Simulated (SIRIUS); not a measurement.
**CaHBr under changes of volume**

One of the cells (19.625 Å³/atom); the others are scaled copies at fixed shape and fractional positions:

```
CELL_PARAMETERS angstrom
3.85800 0.00000 0.00000
0.00000 3.85800 0.00000
0.00000 0.00000 7.91100
ATOMIC_POSITIONS crystal
Br 0.50000 0.00000 0.33000
Br 0.00000 0.50000 0.67000
Ca 0.50000 0.00000 0.86000
Ca 0.00000 0.50000 0.14000
H 0.50000 0.50000 0.00000
H 0.00000 0.00000 0.00000
```

```yaml
Program: SIRIUS 7.12.0
Functional: PBEsol
Potentials_or_basis: all-electron FP-LAPW
Cutoff: 168 eV
Basis: apw+lo standard
k_mesh: 7 × 7 × 4
Occupations: fermi-dirac, width 0.05 eV
Spin: no spin polarisation
```

```csv
volume (Å³/atom),energy over the lowest point (meV/atom),gap on the mesh (eV)
18.447,4.61,3.69
18.840,?,?
19.232,0.00,3.69
19.625,0.83,3.68
20.017,3.49,3.67
20.410,7.88,3.66
20.802,13.68,3.64
```

Task: What does the run at 18.840 Å³/atom give?

Result: Energy over the lowest point 1.21 meV/atom; gap on the mesh 3.69 eV.

Worked out: A Birch-Murnaghan fit of order 3 (a polynomial in V^(-2/3)) to the other rows has its minimum at 19.26 Å³/atom with B0 = V·E''(V) = 40 GPa and B' = 3.9 at fixed shape and positions, which overstates the stiffness. It gives 1.18 meV/atom at 18.840 Å³/atom, against the run's 1.21. 

Energies are extrapolated to zero smearing.

Caveats: an odd mesh through Γ misses points on the zone boundary, where band edges often lie. Spin-orbit coupling on Br is left out.

Cost: 7 timed runs behind this (PBEsol equation of state; inputs of 6 atoms) took 3 to 3.4 min of wall time each (median 3.2 min), on 2 threads of Arm Neoverse V2. The hosts were shared with other jobs, which can slow a run.
